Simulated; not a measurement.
# SnSe: a trial structure relaxed, part 3 of 3

Aim: relax SnSe from this start, litharge type (P4/nmm, No. 129), and see where it ends.

DFT r2SCAN, scalar-relativistic, plane waves, PAW. The steps go on from the part before.

**6. Relaxation repeated (candidate A)**

Contents of input.yaml:

```yaml
crystal:
  lattice:
    - [5.1126613605, 0.0, 0.0]
    - [0.0, 5.1126613605, 0.0]
    - [0.0, 0.0, 4.474734898]
  atoms:
    - { symbol: Sn, position: [0.0, 0.5, 0.2826763415] }
    - { symbol: Sn, position: [0.5, 0.0, 0.7173236585] }
    - { symbol: Se, position: [0.0, 0.0, 0.0] }
    - { symbol: Se, position: [0.5, 0.5, 0.0] }
basis:
  ecutwfc: 500
kpoints:
  mp_grid: { grid: [8, 8, 8] }
hamiltonian:
  xc: r2scan
scf:
  occupations: { method: gaussian, width: 0.02 }
output:
  forces: true
  stress: true
  eigenvalues: true
relax:
  adjacent_minimum: "off"
  f_tol: 0.01
  max_steps: 80
  cell: { stress_tol: 0.05 }
```

Started as:

```console
$ dft run input.yaml --threads 1 --pin off --max-ram 3072MiB --backend cpu --events-out ev --progress --plain --runs-dir out
```

The program printed:

```text
Warning: RAYON_NUM_THREADS=1 ignored (pool sized by the plan → 1); use --threads N
Engine: dft, aarch64-unknown-linux-gnu
Pseudopotentials: kind: paw
Pseudopotential: Sn, paw, valence charge 14, recommended cutoff 500 eV (meta_gga), Sn.paw
Pseudopotential: Se, paw, valence charge 16, recommended cutoff 500 eV (meta_gga), Se.paw
Functional definition: r2SCAN
  parameter k0 = 0.174
  parameter k1 = 0.065
  parameter a1 = 4.9479
  exchange = r2scan_x(k0 = k0, k1 = k1, a1 = a1)
  correlation = r2scan_c
Crystal: 4 atoms, lattice volume = 116.966 Å³
Basis set: ecut = 500 eV, 2997 PW (Γ), exchange–correlation on 160×160×144 points (64 copies of the dense FFT grid, shifted against one another)
Bands: 36, of which v1, the nominal top of the filled ones, is band 30 counted from 1 (29 counted from 0)
Symmetry: 16 space group operations
Space group: P4/nmm (ITA 129), of the structure as read, at distance tolerance 4.9e-5 Å
k-points: 75 of 512
Non-local potential: Sn, projectors of the file, l = 0: 2, l = 1: 2, l = 2: 2, l = 3: 2
Non-local potential: Se, projectors of the file, l = 0: 2, l = 1: 2, l = 2: 3, l = 3: 1
PAW form: soft (Blöchl's): semilocal exchange-correlation on the pseudo side does not see the compensation charge
PAW frozen core: Sn, regenerated for the run's functional (the file was generated under x = pbe(κ = 0.804, μ = 0.2195149727645171), c = pbe(β = 0.06672455060314922))
PAW frozen core: Se, regenerated for the run's functional (the file was generated under x = pbe(κ = 0.804, μ = 0.2195149727645171), c = pbe(β = 0.06672455060314922))
PAW one-centre angular grid: Sn, 590 points (default); XC on 249 of its mesh's 2787 points in the sphere
PAW one-centre angular grid: Se, 590 points (default); XC on 160 Gauss nodes
Initial density: superposition of atomic densities (neutral atoms: chi_scale 0, normalization atom), corrected by the library's trained network
Initial wavefunctions: pseudopotential atomic-orbital guess
Functional: x = r2scan, c = r2scan; τ floored in thin density (d = 2e-4 eV/Å³)
SCF iter   1: F=—  HF=-23034.703296 eV  |F-HF|=—  |Δ(HF+E_count)|=         —  Δρ=5.35e-3  dr2=4.63e-2  dr2_τ=8.76e-3  ethr=1.77e-3  ⟨swp⟩=7.4  Hψ=11446  notcnv=0  defer=1
preconditioner: auto → Resta (q_TF=auto, 2.441 Å⁻¹)  ε∞=3.9  [insulator: Δε(μ)=0.567 eV  Ē_g=8.941 eV  σ=0.020 eV  W_gap=1.00  n_scr=26 (ndim 8)  ℏωp=15.4 eV  f_vac=0.000  D(μ)=0.00/eV (n_scr^D=0)  ε∞_Penn≈3.9]
SCF iter   2: F=—  HF=-23034.720026 eV  |F-HF|=—  |Δ(HF+E_count)|=   1.67e-2  Δρ=2.46e-3  dr2=8.43e-3  dr2_τ=2.83e-4  ethr=7.71e-5  ⟨swp⟩=3.3  Hψ=5914  notcnv=0  defer=130
SCF iter   3: F=—  HF=-23034.720426 eV  |F-HF|=—  |Δ(HF+E_count)|=   3.99e-4  Δρ=9.12e-4  dr2=8.66e-4  dr2_τ=1.88e-5  ethr=1.41e-5  ⟨swp⟩=2.1  Hψ=3450  notcnv=0  defer=130
SCF iter   4: F=—  HF=-23034.720740 eV  |F-HF|=—  |Δ(HF+E_count)|=   3.14e-4  Δρ=2.58e-4  dr2=5.21e-5  dr2_τ=1.32e-6  ethr=1.44e-6  ⟨swp⟩=2.0  Hψ=3695  notcnv=0  defer=130
SCF iter   5: F=—  HF=-23034.720787 eV  |F-HF|=—  |Δ(HF+E_count)|=   4.77e-5  Δρ=6.13e-5  dr2=4.82e-6  dr2_τ=8.13e-8  ethr=8.68e-8  ⟨swp⟩=2.0  Hψ=4007  notcnv=0  defer=130
SCF iter   6: F=—  HF=-23034.720788 eV  |F-HF|=—  |Δ(HF+E_count)|=   6.35e-7  Δρ=1.44e-5  dr2=2.61e-7  dr2_τ=1.30e-8  ethr=8.04e-9  ⟨swp⟩=2.0  Hψ=4070  notcnv=0  defer=130
SCF iter   7: F=-23034.720788 eV  HF=-23034.720788 eV  |F-HF|=2.99e-9  |Δ(HF+E_count)|=   1.91e-7  Δρ=4.75e-6  dr2=3.54e-8  dr2_τ=5.71e-10  ethr=1.67e-10  ⟨swp⟩=10.0  Hψ=12493  notcnv=0
SCF 1 converged in 7 iterations: F = -23034.720788 eV  dr2 = 3.54e-8
relax step   1: F+E_penalty+E_count = -23034.72078812 eV  Δ(F+E_penalty+E_count) = +0.000e0 eV  max|allowed force component| = 1.826e-2 eV/Å  Δτ_max = 0.0000 Å  P = +0.021 GPa  Ω = 116.966 Å³  (7 SCF iters, dr2 threshold 1.00e-7 eV, accepted)
Crystal: 4 atoms, lattice volume = 116.662 Å³
Initial density: handed on by an earlier stage of this run
Initial wavefunctions: those handed on with the density
iter 1 solved again at ethr=1.19e-6 eV; its pass at ethr=3.10e-3 eV (dr2=7.11e-4 eV) is discarded
SCF iter   1: F=—  HF=-23034.716926 eV  |F-HF|=—  |Δ(HF+E_count)|=         —  Δρ=7.32e-4  dr2=6.96e-4  dr2_τ=3.48e-3  ethr=1.19e-6  ⟨swp⟩=2.8  Hψ=12632  notcnv=0
preconditioner: auto → Resta (q_TF=auto, 2.442 Å⁻¹)  ε∞=4.0  [insulator: Δε(μ)=0.470 eV  Ē_g=8.881 eV  σ=0.020 eV  W_gap=1.00  n_scr=26 (ndim 8)  ℏωp=15.4 eV  f_vac=0.000  D(μ)=0.00/eV (n_scr^D=0)  ε∞_Penn≈4.0]
SCF iter   2: F=—  HF=-23034.720762 eV  |F-HF|=—  |Δ(HF+E_count)|=   3.84e-3  Δρ=2.73e-4  dr2=5.88e-5  dr2_τ=4.33e-6  ethr=1.16e-6  ⟨swp⟩=2.0  Hψ=4653  notcnv=0
SCF iter   3: F=—  HF=-23034.720770 eV  |F-HF|=—  |Δ(HF+E_count)|=   7.96e-6  Δρ=1.61e-4  dr2=2.30e-5  dr2_τ=6.55e-7  ethr=9.79e-8  ⟨swp⟩=1.2  Hψ=2726  notcnv=0
SCF iter   4: F=—  HF=-23034.720778 eV  |F-HF|=—  |Δ(HF+E_count)|=   7.96e-6  Δρ=2.56e-5  dr2=1.36e-6  dr2_τ=3.84e-8  ethr=3.84e-8  ⟨swp⟩=2.0  Hψ=3447  notcnv=0
SCF iter   5: F=—  HF=-23034.720779 eV  |F-HF|=—  |Δ(HF+E_count)|=   9.43e-7  Δρ=1.20e-5  dr2=2.32e-7  dr2_τ=4.92e-9  ethr=2.27e-9  ⟨swp⟩=2.0  Hψ=4950  notcnv=0
SCF iter   6: F=-23034.720779 eV  HF=-23034.720779 eV  |F-HF|=2.59e-9  |Δ(HF+E_count)|=   5.33e-8  Δρ=2.65e-6  dr2=1.45e-8  dr2_τ=2.56e-10  ethr=3.47e-11  ⟨swp⟩=3.1  Hψ=10694  notcnv=0
SCF 2 converged in 6 iterations: F = -23034.720779 eV  dr2 = 1.45e-8
relax step   2: F+E_penalty+E_count = -23034.72077881 eV  Δ(F+E_penalty+E_count) = +9.312e-6 eV  max|allowed force component| = 2.141e-2 eV/Å  Δτ_max = 0.0127 Å  P = -0.032 GPa  Ω = 116.662 Å³  energy of the carried Pulay correction = +1.132e-5 eV  (6 SCF iters, dr2 threshold 2.08e-8 eV, rejected (line search))
Crystal: 4 atoms, lattice volume = 116.829 Å³
iter 1 solved again at ethr=3.44e-7 eV; its pass at ethr=3.10e-3 eV (dr2=2.06e-4 eV) is discarded
SCF iter   1: F=—  HF=-23034.719701 eV  |F-HF|=—  |Δ(HF+E_count)|=         —  Δρ=3.89e-4  dr2=2.02e-4  dr2_τ=1.00e-3  ethr=3.44e-7  ⟨swp⟩=2.1  Hψ=11414  notcnv=0
preconditioner: auto → Resta (q_TF=auto, 2.442 Å⁻¹)  ε∞=4.0  [insulator: Δε(μ)=0.488 eV  Ē_g=8.878 eV  σ=0.020 eV  W_gap=1.00  n_scr=26 (ndim 8)  ℏωp=15.4 eV  f_vac=0.000  D(μ)=0.00/eV (n_scr^D=0)  ε∞_Penn≈4.0]
SCF iter   2: F=—  HF=-23034.720896 eV  |F-HF|=—  |Δ(HF+E_count)|=   1.20e-3  Δρ=1.44e-4  dr2=1.69e-5  dr2_τ=1.24e-6  ethr=3.37e-7  ⟨swp⟩=2.0  Hψ=4650  notcnv=0
SCF iter   3: F=—  HF=-23034.720898 eV  |F-HF|=—  |Δ(HF+E_count)|=   1.89e-6  Δρ=8.77e-5  dr2=6.86e-6  dr2_τ=1.79e-7  ethr=2.82e-8  ⟨swp⟩=1.1  Hψ=2709  notcnv=0
SCF iter   4: F=—  HF=-23034.720900 eV  |F-HF|=—  |Δ(HF+E_count)|=   2.36e-6  Δρ=1.20e-5  dr2=2.80e-7  dr2_τ=6.33e-9  ethr=1.14e-8  ⟨swp⟩=2.0  Hψ=3448  notcnv=0
SCF iter   5: F=—  HF=-23034.720901 eV  |F-HF|=—  |Δ(HF+E_count)|=   8.91e-7  Δρ=5.17e-6  dr2=4.03e-8  dr2_τ=1.58e-9  ethr=4.67e-10  ⟨swp⟩=2.0  Hψ=4950  notcnv=0
SCF iter   6: F=—  HF=-23034.720901 eV  |F-HF|=—  |Δ(HF+E_count)|=   5.92e-9  Δρ=1.48e-6  dr2=4.95e-9  dr2_τ=1.05e-10  ethr=6.72e-11  ⟨swp⟩=2.0  Hψ=4950  notcnv=0
SCF iter   7: F=—  HF=-23034.720901 eV  |F-HF|=—  |Δ(HF+E_count)|=   1.18e-9  Δρ=4.67e-7  dr2=3.25e-10  dr2_τ=6.79e-12  ethr=8.26e-12  ⟨swp⟩=2.0  Hψ=4950  notcnv=0
SCF iter   8: F=-23034.720901 eV  HF=-23034.720901 eV  |F-HF|=7.28e-12  |Δ(HF+E_count)|=  1.67e-10  Δρ=1.19e-7  dr2=1.84e-11  dr2_τ=2.94e-13  ethr=1.00e-12  ⟨swp⟩=5.0  Hψ=9777  notcnv=0
SCF 3 converged in 8 iterations: F = -23034.720901 eV  dr2 = 1.84e-11
relax step   3: F+E_penalty+E_count = -23034.72090133 eV  Δ(F+E_penalty+E_count) = -1.132e-4 eV  max|allowed force component| = 8.356e-5 eV/Å  Δτ_max = 0.0059 Å  P = -0.001 GPa  Ω = 116.829 Å³  energy of the carried Pulay correction = +5.088e-6 eV  (8 SCF iters, accepted)
Crystal: 4 atoms, lattice volume = 116.838 Å³
iter 1 solved again at ethr=4.23e-11 eV; its pass at ethr=3.10e-3 eV (dr2=2.54e-8 eV) is discarded
SCF iter   1: F=—  HF=-23034.720901 eV  |F-HF|=—  |Δ(HF+E_count)|=         —  Δρ=5.31e-6  dr2=2.55e-8  dr2_τ=2.47e-7  ethr=4.23e-11  ⟨swp⟩=3.1  Hψ=14168  notcnv=0
preconditioner: auto → Resta (q_TF=auto, 2.441 Å⁻¹)  ε∞=4.0  [insulator: Δε(μ)=0.488 eV  Ē_g=8.881 eV  σ=0.020 eV  W_gap=1.00  n_scr=26 (ndim 8)  ℏωp=15.4 eV  f_vac=0.000  D(μ)=0.00/eV (n_scr^D=0)  ε∞_Penn≈4.0]
SCF iter   2: F=—  HF=-23034.720902 eV  |F-HF|=—  |Δ(HF+E_count)|=   6.67e-7  Δρ=3.54e-6  dr2=1.39e-8  dr2_τ=2.06e-10  ethr=4.23e-11  ⟨swp⟩=3.0  Hψ=4627  notcnv=0
SCF iter   3: F=—  HF=-23034.720902 eV  |F-HF|=—  |Δ(HF+E_count)|=   6.31e-9  Δρ=1.54e-6  dr2=2.79e-9  dr2_τ=5.48e-11  ethr=2.32e-11  ⟨swp⟩=2.0  Hψ=3265  notcnv=0
SCF iter   4: F=—  HF=-23034.720902 eV  |F-HF|=—  |Δ(HF+E_count)|=   2.28e-9  Δρ=2.94e-7  dr2=1.03e-10  dr2_τ=1.19e-11  ethr=4.65e-12  ⟨swp⟩=3.0  Hψ=4881  notcnv=0
SCF iter   5: F=-23034.720902 eV  HF=-23034.720902 eV  |F-HF|=7.28e-12  |Δ(HF+E_count)|=  5.82e-11  Δρ=1.17e-7  dr2=1.63e-11  dr2_τ=4.19e-13  ethr=1.00e-12  ⟨swp⟩=5.0  Hψ=10128  notcnv=0
SCF 4 converged in 5 iterations: F = -23034.720902 eV  dr2 = 1.63e-11
relax step   4: F+E_penalty+E_count = -23034.72090172 eV  Δ(F+E_penalty+E_count) = -3.853e-7 eV  max|allowed force component| = 2.112e-4 eV/Å  Δτ_max = 0.0001 Å  P = -0.001 GPa  Ω = 116.838 Å³  energy of the carried Pulay correction = +4.748e-6 eV  (5 SCF iters, accepted)
Initial wavefunctions: pseudopotential atomic-orbital guess (no wavefunctions were taken with the density)
iter 1 solved again at ethr=2.74e-7 eV; its pass at ethr=3.10e-3 eV (dr2=1.64e-4 eV) is discarded
SCF iter   1: F=—  HF=-23034.720896 eV  |F-HF|=—  |Δ(HF+E_count)|=         —  Δρ=7.87e-7  dr2=6.79e-10  dr2_τ=1.43e-10  ethr=2.74e-7  ⟨swp⟩=3.3  Hψ=17760  notcnv=0
eigensolver tolerance schedule: the retry pair's looser diagonalisation over-reported the residual by 242136.95 of it (diagonalisation noise at an unbounded share of the residual, at the tolerance the schedule requests for it); recorded, not acted on — ethr = c·dr2/N_el stays at c = 1.0e-1
SCF iter   2: F=—  HF=-23034.720897 eV  |F-HF|=—  |Δ(HF+E_count)|=   8.14e-7  Δρ=4.66e-7  dr2=2.65e-10  dr2_τ=1.04e-10  ethr=1.13e-12  ⟨swp⟩=3.7  Hψ=6784  notcnv=0
SCF iter   3: F=—  HF=-23034.720897 eV  |F-HF|=—  |Δ(HF+E_count)|=  7.28e-12  Δρ=3.25e-7  dr2=1.03e-10  dr2_τ=1.56e-11  ethr=1.00e-12  ⟨swp⟩=1.0  Hψ=2700  notcnv=0
SCF iter   4: F=-23034.720897 eV  HF=-23034.720897 eV  |F-HF|=1.09e-11  |Δ(HF+E_count)|=  4.00e-11  Δρ=9.09e-8  dr2=7.27e-12  dr2_τ=9.31e-13  ethr=1.00e-12  ⟨swp⟩=5.1  Hψ=8669  notcnv=0
SCF 5 converged in 4 iterations: F = -23034.720897 eV  dr2 = 7.27e-12
relax step   5: F+E_penalty+E_count = -23034.72089654 eV  Δ(F+E_penalty+E_count) = +5.181e-6 eV  max|allowed force component| = 2.106e-4 eV/Å  Δτ_max = 0.0000 Å  P = -0.001 GPa  Ω = 116.838 Å³  stress off target by 2.90e-3 GPa  SCF on the basis re-selected at this cell (its energy is not comparable with the rows above)  (4 SCF iters)
basis re-selected at this cell: Δ(F+E_penalty+E_count) = +5.181e-6 eV, ΔP = -0.000 GPa vs the last step (what re-selecting the basis moved, of the pressure what is left beyond the Pulay correction that the steps carried, after the strain that the cell walked since its last selection, with what the two solves' SCF thresholds leave and, on support functions, any second-order correction that the steps lacked; it is no measure of the basis error at this ecutwfc). This SCF's stress stands 2.90e-3 GPa from its target on what of the cell is left free (relax.cell.stress_tol is 5.00e-2 GPa) and its largest allowed force component is 2.11e-4 eV/Å (relax.f_tol is 1.00e-2 eV/Å): within both
SCF converged after 4 iterations
Free energy (F): -23034.720897 eV
Harris-Foulkes:  -23034.720897 eV  (|F-HF|=1.09e-11)
Internal energy: -23034.720897 eV  (E = F + TS)
E sigma→0 (E₀):  -23034.720897 eV
Fermi energy:    7.789296 eV
--- Per-component energies (eV) ---
  E_band       = -1049.927099
  E_kinetic    = 607.279026
  E_local      = -7160.318089  (includes V_loc(G=0)·N_el)
  E_nonlocal   = -1257.457666
  E_hartree    = 3730.873432
  E_xc         = -947.088063
  E_vxc        = -420.913583  (∫ρ·V_xc dr)
  E_paw        = -12162.244250  (= ΣΔE_a)
  E_vpaw       = -303.768711  (= ΣTr[D̂ρ^β])
  E_aug_tail   = -0.000416  (compensation charges beyond the density's cutoff)
  E_vtau       = 23.505446  (kinetic-family band-sum trace: ∫τ·v_τ [+ j·A + Jᵃ·Aᵃ] dr)
  E_ewald      = -5843.705968
  E_core_change = -2.058901  (= ΣΔE_core)
  E_smearing   = -0.000000  (= −TS)
  E_closure    = -0.000000  (closes the sum)
  Σ components = -23034.720897   (vs F -23034.720897, Δ=0.00e0)
--- Forces (eV/Å), atoms counted from 1 ---
  atom   1  Sn     0.00000000     0.00000000    -0.00021064
  atom   2  Sn    -0.00000000     0.00000000     0.00021064
  atom   3  Se    -0.00000000     0.00000000    -0.00000000
  atom   4  Se     0.00000000     0.00000000     0.00000000
  max |Σ_I F_I| component: 0.00e0 eV/Å
--- Stress (GPa, compression-positive) ---
       -0.002421       0.000000      -0.000000
        0.000000      -0.002421      -0.000000
       -0.000000      -0.000000       0.002903
  P = ⅓ Tr σ = -0.0006 GPa (-0.006 kbar)
--- Band table (eV; the first three rows and the last of 75) ---
  k-point 0: bands = ["-40.3760", "-40.3753", "-40.3729", "-40.3708", "-40.3516", "-40.3516", "-40.3513", "-40.3513", "-40.3429", "-40.3421", "-14.4411", "-14.4216", "-14.4216", "-14.4153", "-14.4136", "-14.4095", "-14.4062", "-14.4060", "-14.4060", "-14.3933", "-6.4709", "-4.6308", "1.2767", "2.5545", "2.8449", "2.8449", "5.8085", "5.8085", "6.2157", "6.5790", "9.0393", "10.6104", "12.1123", "12.1123", "12.1181", "12.1181"]
  k-point 1: bands = ["-40.3760", "-40.3753", "-40.3729", "-40.3708", "-40.3516", "-40.3516", "-40.3513", "-40.3513", "-40.3429", "-40.3421", "-14.4400", "-14.4214", "-14.4214", "-14.4146", "-14.4123", "-14.4104", "-14.4069", "-14.4069", "-14.4055", "-14.3940", "-6.4393", "-4.6208", "1.0077", "2.7427", "2.9052", "2.9052", "5.8223", "5.8223", "6.3211", "6.4169", "8.9780", "10.3008", "10.9504", "10.9504", "13.0674", "13.0674"]
  k-point 2: bands = ["-40.3760", "-40.3753", "-40.3729", "-40.3708", "-40.3516", "-40.3516", "-40.3513", "-40.3513", "-40.3429", "-40.3421", "-14.4370", "-14.4206", "-14.4206", "-14.4129", "-14.4126", "-14.4095", "-14.4095", "-14.4092", "-14.4038", "-14.3958", "-6.3602", "-4.5966", "0.5017", "3.0627", "3.0627", "3.1041", "5.8464", "5.8464", "6.0655", "6.5076", "8.6663", "9.8607", "9.9366", "9.9366", "13.3506", "13.3506"]
  k-point 74: bands = ["-40.3756", "-40.3756", "-40.3719", "-40.3719", "-40.3517", "-40.3517", "-40.3513", "-40.3513", "-40.3425", "-40.3425", "-14.4258", "-14.4258", "-14.4138", "-14.4138", "-14.4133", "-14.4133", "-14.4057", "-14.4057", "-14.4004", "-14.4004", "-5.2517", "-5.2517", "0.0360", "0.0360", "3.7350", "3.7350", "4.6111", "4.6111", "7.2247", "7.2247", "11.5330", "11.5330", "12.1119", "12.1119", "12.5720", "12.5720"]
--- Relaxed structure (4 steps of the walk, 3 accepted, 1 SCFs on fresh bases) ---
  F+E_penalty+E_count = -23034.72089654 eV   max|allowed force component| = 2.106e-4 eV/Å   (the final SCF, on the basis selected at the relaxed cell)
  cell:  # Å, volume = 116.8384 Å³
    - [5.109129994728281, 2.516771211960304e-35, 0.0]
    - [2.516771211960304e-35, 5.109129994728281, 0.0]
    - [0.0, 0.0, 4.476018406264397]
  atoms:
    - { symbol: Sn, position: [-1.8393463097776528e-38, 0.49999999999999994, 0.28397600531194206] }
    - { symbol: Sn, position: [0.49999999999999994, 4.598365774443464e-39, 0.716023994688058] }
    - { symbol: Se, position: [1.8393463097776197e-38, -4.598365774444049e-39, -3.7858463867108303e-22] }
    - { symbol: Se, position: [0.49999999999999994, 0.49999999999999994, -3.7858463867116907e-22] }
```

Wall time 3.3 min (1 thread of Arm Neoverse V2, shared host); peak memory 0.81 GiB.

Relaxation path:

```csv
step,energy from step 1 (eV/cell),largest force component (eV/Å),pressure (GPa),volume (Å³)
1,0.0000,0.0183,0.02,116.97
2,0.0000,0.0214,-0.03,116.66
3,-0.0001,0.0001,0.00,116.83
4,-0.0001,0.0002,0.00,116.84
5,-0.0001,0.0002,0.00,116.84
```

Step 1 is the start. Step 5 repeats the geometry before it on a plane-wave basis chosen anew for that cell, so its energy need not be comparable with the rows above. Step 2 was tried and not accepted.

|  | before | after | change |
| --- | --- | --- | --- |
| a (Å) | 5.113 | 5.109 | -0.1 % |
| b (Å) | 5.113 | 5.109 | -0.1 % |
| c (Å) | 4.475 | 4.476 | 0.0 % |
| volume (Å³/atom) | 29.24 | 29.21 | -0.1 % |
| shortest distance (Å) | 2.852 | 2.853 | 0.0 % |
| space group (0.01 Å) | P4/nmm | P4/nmm | same |

The run keeps the 16 symmetry operations of the start, so it could not have lowered the symmetry.

**7. What came out**

This closing draws on all 3 parts.

Formation energies count from the elements, computed with the same settings in runs not shown here.

Rows marked E are candidates relaxed earlier by the same steps.

| candidate | start | space group at the end | atoms | volume (Å³/atom) | energy above the lowest (meV/atom) | gap on the mesh (eV) | formation energy (eV/atom) |
| --- | --- | --- | --- | --- | --- | --- | --- |
| E1 | structure listed in a database for this formula (Pnma, No. 62) | Pnma | 8 | 28.27 | 0.0 | 1.06 | -0.455 |
| A | litharge type (P4/nmm, No. 129) | P4/nmm | 4 | 29.21 | 158.7 | 0.49 | -0.297 |

**Reading.** The lowest is E1, in Pnma; A follows 159 meV/atom higher. The ranking holds among these candidates alone. With -0.46 eV/atom the lowest lies under the elements, which doesn't yet make it stable against other compounds of them.

These are semilocal Kohn-Sham gaps, which aren't the measured quantity. Such gaps usually fall short of the measured ones. Spin-orbit coupling is left out, though the cell holds Sn; it can move the gap.
